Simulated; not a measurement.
# GeH4O (singlet): one geometry, many settings

What do other methods and options give for GeH4O (singlet) at this geometry, and how long do they take?

The runs use an electronic-structure code, Gaussian basis; the settings change from run to run.

17 further runs of the same task are left out: 1 for a known fault of the program, 6 that didn't finish, 10 set aside as unsound or not needed.

### Step 1. What is computed

The geometry is a PBE0/def2-TZVP stationary point (not a proven minimum). No spin-orbit coupling is included. The filled d shell of Ge may be among the frozen orbitals whatever the setting's name suggests; the logs give the count.

6 atoms, charge 0, spin multiplicity 1.

Atoms are counted from 1 here; the program's logs count them from 0.

Bond lengths: Ge1–O2 1.783 Å, Ge1–H3 1.541 Å, Ge1–H4 1.531 Å, Ge1–H5 1.541 Å, O2–H6 0.959 Å. Angles: O2–Ge1–H3 109.9°, O2–Ge1–H4 104.3°, O2–Ge1–H5 109.9°, H3–Ge1–H4 111.4°, H3–Ge1–H5 109.7°, H4–Ge1–H5 111.4°, Ge1–O2–H6 112.7°.

### Step 2. MP2 on RHF/cc-pVDZ

Input file in.yaml:

```yaml
crystal:
  periodic: [false, false, false]
  atoms:
    - {symbol: Ge, position_ang: [0.000000, -0.011677, 0.315636]}
    - {symbol: O, position_ang: [0.000000, 0.105329, -1.463675]}
    - {symbol: H, position_ang: [1.259685, -0.760144, 0.793059]}
    - {symbol: H, position_ang: [0.000000, 1.443682, 0.790510]}
    - {symbol: H, position_ang: [-1.259685, -0.760144, 0.793059]}
    - {symbol: H, position_ang: [0.000000, -0.753786, -1.890382]}
basis:
  gaussian: {orbitals: cc-pVDZ}
magnetization: {spin_polarized: false}
correlation: {method: mp2, electrons: valence}
scf: {lower_state_search: off}
```

Run with:

```
> dft run in.yaml --threads 1 --pin off --events-out ev --progress --plain --max-ram 2393MiB
```

Log:

```text
Functional definition: HF
  name "HF"
  cite "Fock, Z. Phys. 61, 126 (1930) doi:10.1007/BF01340294"
  parent pbe
  exchange = exact_x
  correlation = 0
these checks for a lower state are left out or cut short: stability, starts, cluster_reference, orbital_swaps, neighbouring_geometries, increment
626 factors; integrals over basis functions are off by at most 1.4e-3 eV
mean field evaluation 1: about -58571.2507 eV, gradient 3.3e1 eV
mean field evaluation 2: about -58571.2544 eV, gradient 3.3e1 eV
mean field evaluation 4: about -58573.4165 eV, gradient 1.9e0 eV
mean field evaluation 8: about -58573.4315 eV, gradient 2.9e-4 eV
mean field -58573.43147779 eV, -2152.5339043111 hartree, gradient 2.1e-6 eV, S^2 0.000000; 0 other end points of the search recorded, 0 dependent functions left out
10 core orbitals not correlated: weight in the atoms' cores, before any rotation towards them, 1.000 or more for the frozen orbitals, at most 0.000 for the correlated occupied ones
reference -58573.43147779 eV, -2152.5339043111 hartree; 12, 12 occupied and 39, 39 virtual orbitals, 626 factors
second order -8.58570283 eV of doubles, -0.00000000 eV of singles
Total energy: -58582.01718062 eV, -2152.8494230705 hartree
Checks for a lower state left out: stability, starts, cluster_reference, orbital_swaps, neighbouring_geometries, increment
```

Run time: 1.6 s. Hardware: 1 thread of Intel Xeon at 2.50GHz, shared host.

### Step 3. MP2 on RHF/cc-pVDZ

Changes to in.yaml since step 2:

```diff
@@ -12,3 +12,3 @@
 magnetization: {spin_polarized: false}
-correlation: {method: mp2, electrons: valence}
-scf: {lower_state_search: off}
+correlation: {method: mp2, electrons: all}
+output: {forces: true}
```

The command is unchanged.

Log, shortened:

```text
Functional definition: HF
  name "HF"
  cite "Fock, Z. Phys. 61, 126 (1930) doi:10.1007/BF01340294"
  parent pbe
[...]
626 factors; integrals over basis functions are off by at most 1.4e-3 eV
[...]
mean field -58573.43147779 eV, -2152.5339043111 hartree, gradient 2.1e-6 eV, S^2 0.000000; 0 other end points of the search recorded, 0 dependent functions left out
reference -58573.43147779 eV, -2152.5339043111 hartree; 22, 22 occupied and 39, 39 virtual orbitals, 626 factors
second order -8.94768072 eV of doubles, -0.00000000 eV of singles
[...]
Total energy: -58582.37915852 eV, -2152.8627255128 hartree
Atom 0 at     0.000000    -0.011677     0.315636 Å, force    -0.000000    -0.129079     0.342221 eV/Å
Atom 1 at     0.000000     0.105329    -1.463675 Å, force     0.000000     0.470409    -0.331134 eV/Å
Atom 2 at     1.259685    -0.760144     0.793059 Å, force    -0.085877     0.054231     0.049288 eV/Å
Atom 3 at     0.000000     1.443682     0.790510 Å, force    -0.000000    -0.094388    -0.006769 eV/Å
Atom 4 at    -1.259685    -0.760144     0.793059 Å, force     0.085877     0.054231     0.049288 eV/Å
Atom 5 at     0.000000    -0.753786    -1.890382 Å, force     0.000000    -0.355404    -0.102895 eV/Å
Dipole moment:    -0.000000    -0.281875     0.109796 e Å
```

Run time: 4 s. Hardware: 1 thread of Intel Xeon at 2.50GHz, shared host.

### Step 4. CISD/cc-pVDZ

Changes to in.yaml since step 3:

```diff
@@ -10,5 +10,4 @@
 basis:
-  gaussian: {orbitals: cc-pVDZ}
-magnetization: {spin_polarized: false}
-correlation: {method: mp2, electrons: all}
+  gaussian: {orbitals: cc-pVDZ, fitting: {mean_field: def2-universal-jkfit}}
+correlation: {active_space: {ras: {orbitals: [7, 0, 39], electrons: 14, max_holes: 2, max_particles: 2}, fixed_orbitals: true}}
 output: {forces: true}
```

Same command.

Log, shortened:

```text
Functional definition: HF
  name "HF"
  cite "Fock, Z. Phys. 61, 126 (1930) doi:10.1007/BF01340294"
  parent pbe
[...]
415 factors; integrals over basis functions are off by at most 3.6e-1 eV
[...]
mean field -58573.42991695 eV, -2152.5338469513 hartree, gradient 2.2e-6 eV, S^2 0.000000; 0 other end points of the search recorded, 0 dependent functions left out
reference -58573.42991695 eV, -2152.5338469513 hartree; 22, 22 occupied and 39, 39 virtual orbitals, 415 factors
state -58581.46970973 eV, -2152.8293038862 hartree
[...]
Total energy: -58581.46970973 eV, -2152.8293038862 hartree
Atom 0 at     0.000000    -0.011677     0.315636 Å, force    -0.000000    -0.050554     0.340462 eV/Å
Atom 1 at     0.000000     0.105329    -1.463675 Å, force     0.000000     0.077226    -0.449087 eV/Å
Atom 2 at     1.259685    -0.760144     0.793059 Å, force    -0.020379     0.010171     0.049201 eV/Å
Atom 3 at     0.000000     1.443682     0.790510 Å, force     0.000000    -0.009632     0.038216 eV/Å
Atom 4 at    -1.259685    -0.760144     0.793059 Å, force     0.020379     0.010171     0.049201 eV/Å
Atom 5 at     0.000000    -0.753786    -1.890382 Å, force    -0.000000    -0.037382    -0.027993 eV/Å
Dipole moment:     0.000000    -0.288688     0.128708 e Å
```

It took 8.5 s on 1 thread of Intel Xeon at 2.50GHz, shared host.

From the report: 53,964 determinants.

### Step 5. CCSD on UHF/cc-pVDZ

Changes to in.yaml since step 4:

```diff
@@ -10,4 +10,4 @@
 basis:
-  gaussian: {orbitals: cc-pVDZ, fitting: {mean_field: def2-universal-jkfit}}
-correlation: {active_space: {ras: {orbitals: [7, 0, 39], electrons: 14, max_holes: 2, max_particles: 2}, fixed_orbitals: true}}
-output: {forces: true}
+  gaussian: {orbitals: cc-pVDZ}
+magnetization: {spin_polarized: true, initial_magnetization: 0}
+correlation: {method: ccsd, electrons: outside_noble_gas, diis_vectors: 12}
```

Same command.

Log, shortened:

```text
Functional definition: HF
  name "HF"
  cite "Fock, Z. Phys. 61, 126 (1930) doi:10.1007/BF01340294"
  parent pbe
[...]
626 factors; integrals over basis functions are off by at most 1.4e-3 eV
[...]
mean field -58573.43147779 eV, -2152.5339043111 hartree, gradient 1.9e-6 eV, S^2 0.000000; 0 other end points of the search recorded, 0 dependent functions left out
15 core orbitals not correlated: weight in the atoms' cores, before any rotation towards them, 0.992 or more for the frozen orbitals, at most 0.007 for the correlated occupied ones
reference -58573.43147779 eV, -2152.5339043111 hartree; 7, 7 occupied and 39, 39 virtual orbitals, 626 factors
second order -8.04613593 eV of doubles, -0.00000000 eV of singles
cycle   1  -8.45962936 eV  change   -4.1e-1 eV  update   7.2e-2
[...]
cycle   9  -8.77887411 eV  change   -5.7e-6 eV  update   9.3e-6
Total energy: -58582.21035190 eV, -2152.8565219841 hartree
```

Wall time 4.2 s (1 thread of Intel Xeon at 2.50GHz, shared host).

From the report: ⟨S²⟩ of the determinant 0.000 (pure singlet: 0.00); correlation -8.7789 eV; T1 0.012; largest double amplitude 0.03.

### Step 6. CCSD on RHF/cc-pVDZ

Changes to in.yaml since step 5:

```diff
@@ -11,3 +11,5 @@
   gaussian: {orbitals: cc-pVDZ}
-magnetization: {spin_polarized: true, initial_magnetization: 0}
-correlation: {method: ccsd, electrons: outside_noble_gas, diis_vectors: 12}
+magnetization: {spin_polarized: false}
+correlation: {method: ccsd, electrons: outside_noble_gas}
+accuracy: high
+output: {forces: true}
```

Launched as before.

Log, shortened:

```text
Functional definition: HF
  name "HF"
  cite "Fock, Z. Phys. 61, 126 (1930) doi:10.1007/BF01340294"
  parent pbe
[...]
1358 factors; integrals over basis functions are off by at most 4.4e-9 eV
[...]
mean field -58573.43174471 eV, -2152.5339141200 hartree, gradient 2.5e-8 eV, S^2 0.000000; 0 other end points of the search recorded, 0 dependent functions left out
15 core orbitals not correlated: weight in the atoms' cores, before any rotation towards them, 0.992 or more for the frozen orbitals, at most 0.007 for the correlated occupied ones
reference -58573.43174471 eV, -2152.5339141200 hartree; 7, 7 occupied and 39, 39 virtual orbitals, 1358 factors
second order -8.04618471 eV of doubles, -0.00000000 eV of singles
cycle   1  -8.45963306 eV  change   -4.1e-1 eV  update   7.2e-2
[...]
cycle  20  -8.77887530 eV  change   2.7e-10 eV  update  5.8e-10
[...]
Total energy: -58582.21062001 eV, -2152.8565318369 hartree
Atom 0 at     0.000000    -0.011677     0.315636 Å, force    -0.000000    -0.094896     0.273702 eV/Å
Atom 1 at     0.000000     0.105329    -1.463675 Å, force    -0.000000     0.361070    -0.411313 eV/Å
Atom 2 at     1.259685    -0.760144     0.793059 Å, force     0.057238    -0.033120     0.093769 eV/Å
Atom 3 at     0.000000     1.443682     0.790510 Å, force     0.000000     0.081953     0.062857 eV/Å
Atom 4 at    -1.259685    -0.760144     0.793059 Å, force    -0.057237    -0.033120     0.093769 eV/Å
Atom 5 at     0.000000    -0.753786    -1.890382 Å, force     0.000000    -0.281887    -0.112784 eV/Å
Dipole moment:     0.000000    -0.282858     0.121494 e Å
```

Wall time 17 s (1 thread of Intel Xeon at 2.50GHz, shared host).

From the report: correlation -8.7789 eV; T1 0.012; largest double amplitude 0.03.

### Step 7. CISD/cc-pVDZ

Changes to in.yaml since step 6:

```diff
@@ -11,5 +11,3 @@
   gaussian: {orbitals: cc-pVDZ}
-magnetization: {spin_polarized: false}
-correlation: {method: ccsd, electrons: outside_noble_gas}
-accuracy: high
+correlation: {active_space: {ras: {orbitals: [12, 0, 39], electrons: 24, max_holes: 2, max_particles: 2}, fixed_orbitals: true}}
 output: {forces: true}
```

Same command.

Log, shortened:

```text
Functional definition: HF
  name "HF"
  cite "Fock, Z. Phys. 61, 126 (1930) doi:10.1007/BF01340294"
  parent pbe
[...]
626 factors; integrals over basis functions are off by at most 1.4e-3 eV
[...]
mean field -58573.43147779 eV, -2152.5339043111 hartree, gradient 2.1e-6 eV, S^2 0.000000; 0 other end points of the search recorded, 0 dependent functions left out
reference -58573.43147779 eV, -2152.5339043111 hartree; 22, 22 occupied and 39, 39 virtual orbitals, 626 factors
state -58581.94087800 eV, -2152.8466190007 hartree
[...]
Total energy: -58581.94087800 eV, -2152.8466190007 hartree
Atom 0 at     0.000000    -0.011677     0.315636 Å, force    -0.000000    -0.052266     0.268790 eV/Å
Atom 1 at     0.000000     0.105329    -1.463675 Å, force     0.000000     0.063692    -0.309988 eV/Å
Atom 2 at     1.259685    -0.760144     0.793059 Å, force    -0.097938     0.057273     0.019032 eV/Å
Atom 3 at     0.000000     1.443682     0.790510 Å, force    -0.000000    -0.102646     0.005079 eV/Å
Atom 4 at    -1.259685    -0.760144     0.793059 Å, force     0.097938     0.057273     0.019032 eV/Å
Atom 5 at     0.000000    -0.753786    -1.890382 Å, force     0.000000    -0.023327    -0.001946 eV/Å
Dipole moment:     0.000000    -0.288542     0.132015 e Å
```

Run time: 37 s. Hardware: 1 thread of Intel Xeon at 2.50GHz, shared host; peak memory 0.33 GiB.

From the report: 160,421 determinants.

### Step 8. The runs in one table

Where basis and cores are those of an earlier RCCSDT(Q)/cc-pVDZ run (-58582.4206 eV), and the state is the same kind, the miss against it is given.

```
              level         correlated  functions  energy (eV)  from RCCSDT(Q) (meV)   time
 MP2 on RHF/cc-pVDZ            valence         61  -58582.0172                        1.6 s
 MP2 on RHF/cc-pVDZ                all         61  -58582.3792                          4 s
       CISD/cc-pVDZ  outside noble gas         61  -58581.4697                 950.9  8.5 s
CCSD on UHF/cc-pVDZ  outside noble gas         61  -58582.2104                 210.3  4.2 s
CCSD on RHF/cc-pVDZ  outside noble gas         61  -58582.2106                 210.0   17 s
       CISD/cc-pVDZ            valence         61  -58581.9409                         37 s
```

### Step 9. Summary of results

| quantity | value |
| --- | --- |
| runs | 6 |
| quickest | MP2 on RHF/cc-pVDZ, 1.6 s |
| slowest | CISD/cc-pVDZ, 37 s |

What this shows: Total energies in different bases, with other cores or another treatment of relativity can't be set against each other. CISD/cc-pVDZ took 24 times as long as MP2 on RHF/cc-pVDZ; the jobs differ in more than the method. Among the correlated runs with a miss given, it spans +210 to +951 meV.
